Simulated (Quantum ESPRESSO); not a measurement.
The system is Cr3As.

```
As Cr
1.0
     0.00000    2.88728    2.88728
     2.88728    0.00000    2.88728
     2.88728    2.88728    0.00000
As Cr
1 3
Direct
  0.00000 0.00000 0.00000
  0.50000 0.50000 0.50000
  0.75000 0.75000 0.75000
  0.25000 0.25000 0.25000
```

The cell comes from a database or a generator and needn't be the stable form of this composition.

| Property | Result |
| --- | --- |
| Program | Quantum ESPRESSO 7.5 |
| Task | single point |
| Functional | PBEsol |
| Potentials or basis | GBRV 1.5 PBEsol |
| Cutoff | 612 eV |
| Density cutoff | 4898 eV |
| k mesh | 8 × 8 × 8 |
| Occupations | fermi-dirac, width 0.05 eV |
| Spin | collinear spin, ferromagnetic start |
| Starting moments | [0.0, 3.0, 3.0, 3.0] μB |

On this cell: pressure -7.9 GPa; largest force zero by symmetry; net moment 0.72 μB per cell; site moments As -0.00; Cr -0.00, +0.33 μB; band gap on the k mesh none (metal or under the smearing width).

The same run follows on a disturbed copy (atoms moved at random, drawn with an rms of 0.05 Å):

```
As Cr
1.0
     0.00000    2.88728    2.88728
     2.88728    0.00000    2.88728
     2.88728    2.88728    0.00000
As Cr
1 3
Direct
  0.99987 0.00086 0.00821
  0.49110 0.50660 0.50088
  0.76001 0.75403 0.73457
  0.25177 0.25469 0.24708
```

Q: What does the disturbed cell give?

A: The energy (extrapolated to zero smearing) moves by +5.9 meV/atom; pressure -7.6 GPa; largest force 0.627 eV/Å; net moment 0.64 μB per cell; site moments As -0.00; Cr +0.01, +0.28 μB; band gap on the k mesh none (metal or under the smearing width).

Forces on the atoms (eV/Å):
```
As  -0.408 -0.333  0.308
Cr   0.054 -0.024 -0.061
Cr   0.469  0.279 -0.309
Cr  -0.115  0.078  0.062
```

Stress tensor (GPa, compression positive):
```
-7.65  0.36  0.11
 0.36 -7.49 -0.39
 0.11 -0.39 -7.59
```

Of two timed runs behind this (PBEsol single point; inputs of 4 atoms), the shorter needed 75 s of wall time and the longer 5.7 min, on 2 MPI ranks of Intel Xeon 6975P-C (Granite Rapids). Launch command of the longer: `OMP_NUM_THREADS=1 mpirun -n 2 pw.x -nk 2 -in pw.in > pw.out`. The hosts were shared with other jobs, which can slow a run.
